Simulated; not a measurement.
# FeNH (singlet): wB97M-V, B2PLYP, RKS PBE0, RPA-PBE over vertical spin and charge gaps and displaced geometries, def2-SVP

Aim: run FeNH (singlet) with these functionals over vertical spin and charge gaps and displaced geometries, and hold them against the top wave-function level at the same points.

The runs use an electronic-structure code, Gaussian basis; def2-SVP, all electrons in the functionals, frozen cores in the correlation of double hybrids and RPA.

To be run: wB97M-V, B2PLYP, RKS PBE0, RPA-PBE, at charge 0, singlet; charge 0, triplet; charge 1, doublet; displaced geometry v1; displaced geometry v2 (not every functional at every point).

20 further runs of the same task are left out: 1 for a known fault of the program, 9 that didn't finish, 10 set aside as unsound or not needed. Runs told in other sessions of the task aren't counted.

**1. What is computed**

The geometry is a PBE0/def2-TZVP stationary point (not a proven minimum).

3 atoms, charge 0, spin multiplicity 1.

Atoms are counted from 1 here; the program's logs count them from 0.

Bond lengths: Fe1–N2 1.554 Å, N2–H3 1.019 Å. Angles: Fe1–N2–H3 180.0°.

As a file:

```
Fe    0.0000    0.0000    1.3756
N     0.0000    0.0000   -0.1782
H     0.0000    0.0000   -1.1974
```

No dispersion term is added; wB97M-V holds VV10 nonlocal correlation.

The geometry shown and the zero of energy belong to the point charge 0, singlet. The yardstick, UCCSD(T), and other wave-function levels (R restricted, U unrestricted, valence and pair active spaces) come from earlier runs.

**2. wB97M-V, charge 0, singlet**

Contents of in.yaml:

```yaml
crystal:
  periodic: [false, false, false]
  atoms:
    - {symbol: Fe, position_ang: [0.000000, 0.000000, 1.375554]}
    - {symbol: N, position_ang: [0.000000, 0.000000, -0.178178]}
    - {symbol: H, position_ang: [0.000000, 0.000000, -1.197376]}
basis:
  gaussian: {orbitals: def2-SVP}
magnetization: {spin_polarized: true, initial_magnetization: 0}
hamiltonian: {xc: {name: wB97M-V}}
output: {forces: true, orbitals: {seedname: orbitals}}
```

Command:

```sh
$ dft run in.yaml --threads 1 --pin off --events-out ev --progress --plain --max-ram 2393MiB
```

Standard output (excerpt; [...] marks lines left out):

```text
Functional definition: wB97M-V
  name "wB97M-V"
  cite "Mardirossian & Head-Gordon, J. Chem. Phys. 144, 214110 (2016) doi:10.1063/1.4952647"
  cite "Becke, J. Chem. Phys. 107, 8554 (1997) doi:10.1063/1.475007"
  cite "Vydrov & Van Voorhis, J. Chem. Phys. 133, 244103 (2010) doi:10.1063/1.3521275"
  # Of w^i u^j: cxij and so on, Table III.
[...]
  gx(w, u) = 1 - cx + cx01*u + cx10*w
  gss(w, u) = css00 + css04*u^4 + css10*w + css20*w^2 + css43*w^4*u^3
  gos(w, u) = cos00 + cos10*w + (cos20 + cos21*u)*w^2 + (cos60 + cos61*u)*w^6
[...]
      + integral(e_c_pw_mod_opposite_spin*gos(b97_w_opposite, b97_u_opposite)) + vv10(b, c)
530 factors; integrals over basis functions are off by at most 7.6e-4 eV
97 factors; integrals over basis functions are off by at most 3.2e-4 eV
[...]
mean field -35880.82461342 eV, -1318.5959836468 hartree, gradient 7.5e-7 eV, S^2 1.528194; 20 other end points of the search recorded, 0 dependent functions left out
[...]
reference -35880.82466142 eV, -1318.5959854108 hartree; 17, 17 occupied and 33, 33 virtual orbitals, 530 factors
Total energy: -35880.82466142 eV, -1318.5959854108 hartree
Atom 0 at     0.000000     0.000000     1.375554 Å, force    -0.000000    -0.000000     1.702391 eV/Å
Atom 1 at     0.000000     0.000000    -0.178178 Å, force     0.000001     0.000000    -1.672132 eV/Å
Atom 2 at     0.000000     0.000000    -1.197376 Å, force    -0.000000    -0.000000    -0.030260 eV/Å
Dipole moment:     0.000000    -0.000000     0.455344 e Å
```

It took 99 s on 1 thread of Arm Neoverse V2, shared host.

From the report: ⟨S²⟩ of the determinant 1.528 (pure singlet: 0.00). The determinant of wB97M-V (⟨S²⟩ 1.53) is far from a pure spin state, so its energy mixes those of several spin states; that is harmless only where they are near-degenerate.

**3. wB97M-V, charge 0, triplet**

in.yaml, as its differences from that of step 2:

```diff
@@ -8,4 +8,4 @@
   gaussian: {orbitals: def2-SVP}
-magnetization: {spin_polarized: true, initial_magnetization: 0}
+magnetization: {spin_polarized: true, initial_magnetization: 2}
 hamiltonian: {xc: {name: wB97M-V}}
-output: {forces: true, orbitals: {seedname: orbitals}}
+output: {orbitals: {seedname: orbitals}}
```

Same command.

Standard output (excerpt; [...] marks lines left out):

```text
Functional definition: wB97M-V
  name "wB97M-V"
  cite "Mardirossian & Head-Gordon, J. Chem. Phys. 144, 214110 (2016) doi:10.1063/1.4952647"
  cite "Becke, J. Chem. Phys. 107, 8554 (1997) doi:10.1063/1.475007"
  cite "Vydrov & Van Voorhis, J. Chem. Phys. 133, 244103 (2010) doi:10.1063/1.3521275"
  # Of w^i u^j: cxij and so on, Table III.
[...]
  gx(w, u) = 1 - cx + cx01*u + cx10*w
  gss(w, u) = css00 + css04*u^4 + css10*w + css20*w^2 + css43*w^4*u^3
  gos(w, u) = cos00 + cos10*w + (cos20 + cos21*u)*w^2 + (cos60 + cos61*u)*w^6
[...]
      + integral(e_c_pw_mod_opposite_spin*gos(b97_w_opposite, b97_u_opposite)) + vv10(b, c)
530 factors; integrals over basis functions are off by at most 7.6e-4 eV
97 factors; integrals over basis functions are off by at most 3.2e-4 eV
[...]
mean field -35881.45358088 eV, -1318.6190977744 hartree, gradient 7.5e-6 eV, S^2 2.656776; 11 other end points of the search recorded, 0 dependent functions left out
reference -35881.45362667 eV, -1318.6190994574 hartree; 18, 16 occupied and 32, 34 virtual orbitals, 530 factors
Total energy: -35881.45362667 eV, -1318.6190994574 hartree
```

It took 99 s on 1 thread of Arm Neoverse V2, shared host.

From the report: ⟨S²⟩ of the determinant 2.657 (pure triplet: 2.00). The determinant of wB97M-V (⟨S²⟩ 2.66) is far from a pure spin state, so its energy mixes those of several spin states; that is harmless only where they are near-degenerate.

From charge 0, singlet: -14.5 kcal/mol.

**4. wB97M-V, charge 1, doublet**

in.yaml, as its differences from that of step 3:

```diff
@@ -8,3 +8,4 @@
   gaussian: {orbitals: def2-SVP}
-magnetization: {spin_polarized: true, initial_magnetization: 2}
+total_charge: 1
+magnetization: {spin_polarized: true, initial_magnetization: 1}
 hamiltonian: {xc: {name: wB97M-V}}
```

The command is unchanged.

Standard output (excerpt; [...] marks lines left out):

```text
Functional definition: wB97M-V
  name "wB97M-V"
  cite "Mardirossian & Head-Gordon, J. Chem. Phys. 144, 214110 (2016) doi:10.1063/1.4952647"
  cite "Becke, J. Chem. Phys. 107, 8554 (1997) doi:10.1063/1.475007"
  cite "Vydrov & Van Voorhis, J. Chem. Phys. 133, 244103 (2010) doi:10.1063/1.3521275"
  # Of w^i u^j: cxij and so on, Table III.
[...]
  gx(w, u) = 1 - cx + cx01*u + cx10*w
  gss(w, u) = css00 + css04*u^4 + css10*w + css20*w^2 + css43*w^4*u^3
  gos(w, u) = cos00 + cos10*w + (cos20 + cos21*u)*w^2 + (cos60 + cos61*u)*w^6
[...]
      + integral(e_c_pw_mod_opposite_spin*gos(b97_w_opposite, b97_u_opposite)) + vv10(b, c)
530 factors; integrals over basis functions are off by at most 7.6e-4 eV
97 factors; integrals over basis functions are off by at most 3.2e-4 eV
[...]
mean field -35874.23960836 eV, -1318.3539891744 hartree, gradient 5.2e-6 eV, S^2 1.543637; 12 other end points of the search recorded, 0 dependent functions left out
reference -35874.23964696 eV, -1318.3539905927 hartree; 17, 16 occupied and 33, 34 virtual orbitals, 530 factors
Total energy: -35874.23964696 eV, -1318.3539905927 hartree
```

Wall time 1.7 min (1 thread of Arm Neoverse V2, shared host); peak memory 0.25 GiB.

From the report: ⟨S²⟩ of the determinant 1.544 (pure doublet: 0.75). The determinant of wB97M-V (⟨S²⟩ 1.54) is far from a pure spin state, so its energy mixes those of several spin states; that is harmless only where they are near-degenerate.

From charge 0, singlet: +151.9 kcal/mol.

**5. wB97M-V, displaced geometry v2**

Contents of in.yaml:

```yaml
crystal:
  periodic: [false, false, false]
  atoms:
    - {symbol: Fe, position_ang: [0.084376, 0.005225, 1.370552]}
    - {symbol: N, position_ang: [-0.080498, 0.013599, -0.171587]}
    - {symbol: H, position_ang: [-0.003878, -0.018825, -1.198965]}
basis:
  gaussian: {orbitals: def2-SVP}
magnetization: {spin_polarized: true, initial_magnetization: 0}
hamiltonian: {xc: {name: wB97M-V}}
output: {forces: true, orbitals: {seedname: orbitals}}
```

Same command.

Standard output (excerpt; [...] marks lines left out):

```text
Functional definition: wB97M-V
  name "wB97M-V"
  cite "Mardirossian & Head-Gordon, J. Chem. Phys. 144, 214110 (2016) doi:10.1063/1.4952647"
  cite "Becke, J. Chem. Phys. 107, 8554 (1997) doi:10.1063/1.475007"
  cite "Vydrov & Van Voorhis, J. Chem. Phys. 133, 244103 (2010) doi:10.1063/1.3521275"
  # Of w^i u^j: cxij and so on, Table III.
[...]
  gx(w, u) = 1 - cx + cx01*u + cx10*w
  gss(w, u) = css00 + css04*u^4 + css10*w + css20*w^2 + css43*w^4*u^3
  gos(w, u) = cos00 + cos10*w + (cos20 + cos21*u)*w^2 + (cos60 + cos61*u)*w^6
[...]
      + integral(e_c_pw_mod_opposite_spin*gos(b97_w_opposite, b97_u_opposite)) + vv10(b, c)
530 factors; integrals over basis functions are off by at most 7.3e-4 eV
96 factors; integrals over basis functions are off by at most 3.1e-4 eV
[...]
mean field -35880.81728251 eV, -1318.5957142408 hartree, gradient 1.4e-10 eV, S^2 1.530917; 16 other end points of the search recorded, 0 dependent functions left out
[...]
reference -35880.81733046 eV, -1318.5957160028 hartree; 17, 17 occupied and 33, 33 virtual orbitals, 530 factors
Total energy: -35880.81733046 eV, -1318.5957160028 hartree
Atom 0 at     0.084376     0.005225     1.370552 Å, force     0.203481    -0.010803     1.874655 eV/Å
Atom 1 at    -0.080498     0.013599    -0.171587 Å, force    -0.175558    -0.002020    -2.310595 eV/Å
Atom 2 at    -0.003878    -0.018825    -1.198965 Å, force    -0.027923     0.012823     0.435941 eV/Å
Dipole moment:     0.093936    -0.011989     0.437428 e Å
```

Run time: 4.8 min. Hardware: 1 thread of Arm Neoverse V2, shared host; peak memory 0.26 GiB.

From the report: ⟨S²⟩ of the determinant 1.531 (pure singlet: 0.00). The determinant of wB97M-V (⟨S²⟩ 1.53) is far from a pure spin state, so its energy mixes those of several spin states; that is harmless only where they are near-degenerate.

From charge 0, singlet: +0.2 kcal/mol.

**6. B2PLYP, charge 0, singlet**

Contents of in.yaml:

```yaml
crystal:
  periodic: [false, false, false]
  atoms:
    - {symbol: Fe, position_ang: [0.000000, 0.000000, 1.375554]}
    - {symbol: N, position_ang: [0.000000, 0.000000, -0.178178]}
    - {symbol: H, position_ang: [0.000000, 0.000000, -1.197376]}
basis:
  gaussian: {orbitals: def2-SVP}
magnetization: {spin_polarized: true, initial_magnetization: 0}
hamiltonian: {xc: {name: B2PLYP}}
correlation: {electrons: outside_noble_gas}
```

The command is unchanged.

Standard output (excerpt; [...] marks lines left out):

```text
Functional definition: B2PLYP
  name "B2PLYP"
  cite "Grimme, J. Chem. Phys. 124, 034108 (2006) doi:10.1063/1.2148954"
  cite "Becke, Phys. Rev. A 38, 3098 (1988) doi:10.1103/PhysRevA.38.3098"
  cite "Lee, Yang & Parr, Phys. Rev. B 37, 785 (1988) doi:10.1103/PhysRevB.37.785"
[...]
530 factors; integrals over basis functions are off by at most 7.6e-4 eV
[...]
mean field -35869.99282118 eV, -1318.1979226241 hartree, gradient 2.9e-6 eV, S^2 2.369086; 23 other end points of the search recorded, 0 dependent functions left out
10 core orbitals not correlated: weight in the atoms' cores, before any rotation towards them, 0.998 or more for the frozen orbitals, at most 0.001 for the correlated occupied ones
reference -35869.99294429 eV, -1318.1979271483 hartree; 7, 7 occupied and 33, 33 virtual orbitals, 530 factors
second order -12.17779388 eV of doubles, -0.00000000 eV of singles
Total energy: -35873.28094864 eV, -1318.3187590794 hartree
```

Run time: 54 s. Hardware: 1 thread of Arm Neoverse V2, shared host.

From the report: ⟨S²⟩ of the determinant 2.369 (pure singlet: 0.00). The determinant of B2PLYP (⟨S²⟩ 2.37) is far from a pure spin state, so its energy mixes those of several spin states; that is harmless only where they are near-degenerate.

**7. B2PLYP, charge 0, triplet**

in.yaml, as its differences from that of step 6:

```diff
@@ -8,3 +8,3 @@
   gaussian: {orbitals: def2-SVP}
-magnetization: {spin_polarized: true, initial_magnetization: 0}
+magnetization: {spin_polarized: true, initial_magnetization: 2}
 hamiltonian: {xc: {name: B2PLYP}}
```

Same command.

Standard output (excerpt; [...] marks lines left out):

```text
Functional definition: B2PLYP
  name "B2PLYP"
  cite "Grimme, J. Chem. Phys. 124, 034108 (2006) doi:10.1063/1.2148954"
  cite "Becke, Phys. Rev. A 38, 3098 (1988) doi:10.1103/PhysRevA.38.3098"
  cite "Lee, Yang & Parr, Phys. Rev. B 37, 785 (1988) doi:10.1103/PhysRevB.37.785"
[...]
530 factors; integrals over basis functions are off by at most 7.6e-4 eV
[...]
mean field -35871.18425984 eV, -1318.2417071870 hartree, gradient 2.4e-8 eV, S^2 3.404822; 15 other end points of the search recorded, 0 dependent functions left out
10 core orbitals not correlated: weight in the atoms' cores, before any rotation towards them, 0.998 or more for the frozen orbitals, at most 0.001 for the correlated occupied ones
reference -35871.18438321 eV, -1318.2417117209 hartree; 8, 6 occupied and 32, 34 virtual orbitals, 530 factors
second order -10.54476845 eV of doubles, -0.00000000 eV of singles
Total energy: -35874.03147069 eV, -1318.3463402561 hartree
```

Run time: 26 s. Hardware: 1 thread of Arm Neoverse V2, shared host.

From the report: ⟨S²⟩ of the determinant 3.405 (pure triplet: 2.00). The determinant of B2PLYP (⟨S²⟩ 3.40) is far from a pure spin state, so its energy mixes those of several spin states; that is harmless only where they are near-degenerate.

From charge 0, singlet: -17.3 kcal/mol.

**8. B2PLYP, charge 1, doublet**

in.yaml, as its differences from that of step 7:

```diff
@@ -8,3 +8,4 @@
   gaussian: {orbitals: def2-SVP}
-magnetization: {spin_polarized: true, initial_magnetization: 2}
+total_charge: 1
+magnetization: {spin_polarized: true, initial_magnetization: 1}
 hamiltonian: {xc: {name: B2PLYP}}
```

Launched as before.

Standard output (excerpt; [...] marks lines left out):

```text
Functional definition: B2PLYP
  name "B2PLYP"
  cite "Grimme, J. Chem. Phys. 124, 034108 (2006) doi:10.1063/1.2148954"
  cite "Becke, Phys. Rev. A 38, 3098 (1988) doi:10.1103/PhysRevA.38.3098"
  cite "Lee, Yang & Parr, Phys. Rev. B 37, 785 (1988) doi:10.1103/PhysRevB.37.785"
[...]
530 factors; integrals over basis functions are off by at most 7.6e-4 eV
[...]
mean field -35863.88201330 eV, -1317.9733545765 hartree, gradient 2.0e-6 eV, S^2 2.017860; 16 other end points of the search recorded, 0 dependent functions left out
10 core orbitals not correlated: weight in the atoms' cores, before any rotation towards them, 0.998 or more for the frozen orbitals, at most 0.001 for the correlated occupied ones
reference -35863.88212706 eV, -1317.9733587569 hartree; 7, 6 occupied and 33, 34 virtual orbitals, 530 factors
second order -11.41099720 eV of doubles, -0.00000000 eV of singles
Total energy: -35866.96309630 eV, -1318.0865822882 hartree
```

Run time: 42 s. Hardware: 1 thread of Arm Neoverse V2, shared host.

From the report: ⟨S²⟩ of the determinant 2.018 (pure doublet: 0.75). The determinant of B2PLYP (⟨S²⟩ 2.02) is far from a pure spin state, so its energy mixes those of several spin states; that is harmless only where they are near-degenerate.

From charge 0, singlet: +145.7 kcal/mol.

**9. B2PLYP, displaced geometry v2**

Contents of in.yaml:

```yaml
crystal:
  periodic: [false, false, false]
  atoms:
    - {symbol: Fe, position_ang: [0.084376, 0.005225, 1.370552]}
    - {symbol: N, position_ang: [-0.080498, 0.013599, -0.171587]}
    - {symbol: H, position_ang: [-0.003878, -0.018825, -1.198965]}
basis:
  gaussian: {orbitals: def2-SVP}
magnetization: {spin_polarized: true, initial_magnetization: 0}
hamiltonian: {xc: {name: B2PLYP}}
correlation: {electrons: outside_noble_gas}
```

Same command.

Standard output (excerpt; [...] marks lines left out):

```text
Functional definition: B2PLYP
  name "B2PLYP"
  cite "Grimme, J. Chem. Phys. 124, 034108 (2006) doi:10.1063/1.2148954"
  cite "Becke, Phys. Rev. A 38, 3098 (1988) doi:10.1103/PhysRevA.38.3098"
  cite "Lee, Yang & Parr, Phys. Rev. B 37, 785 (1988) doi:10.1103/PhysRevB.37.785"
[...]
530 factors; integrals over basis functions are off by at most 7.3e-4 eV
[...]
mean field -35869.97591383 eV, -1318.1973012903 hartree, gradient 8.3e-10 eV, S^2 2.343654; 19 other end points of the search recorded, 0 dependent functions left out
10 core orbitals not correlated: weight in the atoms' cores, before any rotation towards them, 0.998 or more for the frozen orbitals, at most 0.001 for the correlated occupied ones
reference -35869.97603713 eV, -1318.1973058216 hartree; 7, 7 occupied and 33, 33 virtual orbitals, 530 factors
second order -12.38662132 eV of doubles, -0.00000000 eV of singles
Total energy: -35873.32042489 eV, -1318.3202098047 hartree
```

Run time: 92 s. Hardware: 1 thread of Arm Neoverse V2, shared host.

From the report: ⟨S²⟩ of the determinant 2.344 (pure singlet: 0.00). The determinant of B2PLYP (⟨S²⟩ 2.34) is far from a pure spin state, so its energy mixes those of several spin states; that is harmless only where they are near-degenerate.

From charge 0, singlet: -0.9 kcal/mol.

**10. RKS PBE0, charge 0, singlet**

Contents of in.yaml:

```yaml
crystal:
  periodic: [false, false, false]
  atoms:
    - {symbol: Fe, position_ang: [0.000000, 0.000000, 1.375554]}
    - {symbol: N, position_ang: [0.000000, 0.000000, -0.178178]}
    - {symbol: H, position_ang: [0.000000, 0.000000, -1.197376]}
basis:
  gaussian: {orbitals: def2-SVP}
hamiltonian: {xc: {name: PBE0}}
```

The command is unchanged.

Standard output (excerpt; [...] marks lines left out):

```text
Functional definition: PBE0
  name "PBE0"
  cite "Adamo & Barone, J. Chem. Phys. 110, 6158 (1999) doi:10.1063/1.478522"
  cite "Perdew, Burke & Ernzerhof, Phys. Rev. Lett. 77, 3865 (1996) doi:10.1103/PhysRevLett.77.3865"
  parent pbe
[...]
530 factors; integrals over basis functions are off by at most 7.6e-4 eV
[...]
mean field -35874.63112174 eV, -1318.3683770257 hartree, gradient 3.7e-6 eV, S^2 0.000000; 2 other end points of the search recorded, 0 dependent functions left out
reference -35874.63115269 eV, -1318.3683781628 hartree; 17, 17 occupied and 33, 33 virtual orbitals, 530 factors
Total energy: -35874.63115269 eV, -1318.3683781628 hartree
```

Run time: 2.7 s. Hardware: 1 thread of Arm Neoverse V2, shared host.

**11. RKS PBE0, displaced geometry v1**

Contents of in.yaml:

```yaml
crystal:
  periodic: [false, false, false]
  atoms:
    - {symbol: Fe, position_ang: [-0.015433, -0.009008, 1.397194]}
    - {symbol: N, position_ang: [-0.016266, -0.025151, -0.167691]}
    - {symbol: H, position_ang: [0.031698, 0.034159, -1.229503]}
basis:
  gaussian: {orbitals: def2-SVP}
hamiltonian: {xc: {name: PBE0}}
```

Launched as before.

Standard output (excerpt; [...] marks lines left out):

```text
Functional definition: PBE0
  name "PBE0"
  cite "Adamo & Barone, J. Chem. Phys. 110, 6158 (1999) doi:10.1063/1.478522"
  cite "Perdew, Burke & Ernzerhof, Phys. Rev. Lett. 77, 3865 (1996) doi:10.1103/PhysRevLett.77.3865"
  parent pbe
[...]
530 factors; integrals over basis functions are off by at most 8.4e-4 eV
[...]
mean field -35874.58787334 eV, -1318.3667876761 hartree, gradient 8.9e-6 eV, S^2 0.000000; 1 other end points of the search recorded, 0 dependent functions left out
reference -35874.58790439 eV, -1318.3667888172 hartree; 17, 17 occupied and 33, 33 virtual orbitals, 530 factors
Total energy: -35874.58790439 eV, -1318.3667888172 hartree
```

Run time: 53 s. Hardware: 1 thread of Arm Neoverse V2, shared host.

From charge 0, singlet: +1.0 kcal/mol.

**12. RKS PBE0, displaced geometry v2**

Contents of in.yaml:

```yaml
crystal:
  periodic: [false, false, false]
  atoms:
    - {symbol: Fe, position_ang: [0.084376, 0.005225, 1.370552]}
    - {symbol: N, position_ang: [-0.080498, 0.013599, -0.171587]}
    - {symbol: H, position_ang: [-0.003878, -0.018825, -1.198965]}
basis:
  gaussian: {orbitals: def2-SVP}
hamiltonian: {xc: {name: PBE0}}
```

Launched as before.

Standard output (excerpt; [...] marks lines left out):

```text
Functional definition: PBE0
  name "PBE0"
  cite "Adamo & Barone, J. Chem. Phys. 110, 6158 (1999) doi:10.1063/1.478522"
  cite "Perdew, Burke & Ernzerhof, Phys. Rev. Lett. 77, 3865 (1996) doi:10.1103/PhysRevLett.77.3865"
  parent pbe
[...]
530 factors; integrals over basis functions are off by at most 7.3e-4 eV
[...]
mean field -35874.62221716 eV, -1318.3680497882 hartree, gradient 4.3e-6 eV, S^2 0.000000; 1 other end points of the search recorded, 0 dependent functions left out
reference -35874.62224825 eV, -1318.3680509309 hartree; 17, 17 occupied and 33, 33 virtual orbitals, 530 factors
Total energy: -35874.62224825 eV, -1318.3680509309 hartree
```

Wall time 4.1 s (1 thread of Arm Neoverse V2, shared host).

From charge 0, singlet: +0.2 kcal/mol.

**13. RPA-PBE, charge 0, singlet**

Contents of in.yaml:

```yaml
crystal:
  periodic: [false, false, false]
  atoms:
    - {symbol: Fe, position_ang: [0.000000, 0.000000, 1.375554]}
    - {symbol: N, position_ang: [0.000000, 0.000000, -0.178178]}
    - {symbol: H, position_ang: [0.000000, 0.000000, -1.197376]}
basis:
  gaussian: {orbitals: def2-SVP}
magnetization: {spin_polarized: true, initial_magnetization: 0}
hamiltonian: {xc: {name: PBE}}
correlation: {method: rpa, electrons: outside_noble_gas}
```

Same command.

Standard output (excerpt; [...] marks lines left out):

```text
Functional definition: PBE
  name "PBE"
  cite "Perdew, Burke & Ernzerhof, Phys. Rev. Lett. 77, 3865 (1996) doi:10.1103/PhysRevLett.77.3865"
  parent pbe
[...]
530 factors; integrals over basis functions are off by at most 7.6e-4 eV
[...]
mean field -35876.42722112 eV, -1318.4343824603 hartree, gradient 1.8e-6 eV, S^2 1.407571; 21 other end points of the search recorded, 0 dependent functions left out
10 core orbitals not correlated: weight in the atoms' cores, before any rotation towards them, 0.999 or more for the frozen orbitals, at most 0.001 for the correlated occupied ones
reference -35833.78363878 eV, -1316.8672597142 hartree; 7, 7 occupied and 33, 33 virtual orbitals, 530 factors
Total energy: -35853.03337299 eV, -1317.5746743986 hartree
```

Run time: 23 s. Hardware: 1 thread of Arm Neoverse V2, shared host.

From the report: ⟨S²⟩ of the determinant 1.408 (pure singlet: 0.00). The determinant of RPA-PBE (⟨S²⟩ 1.41) is far from a pure spin state, so its energy mixes those of several spin states; that is harmless only where they are near-degenerate.

[end of part 1 of 2]
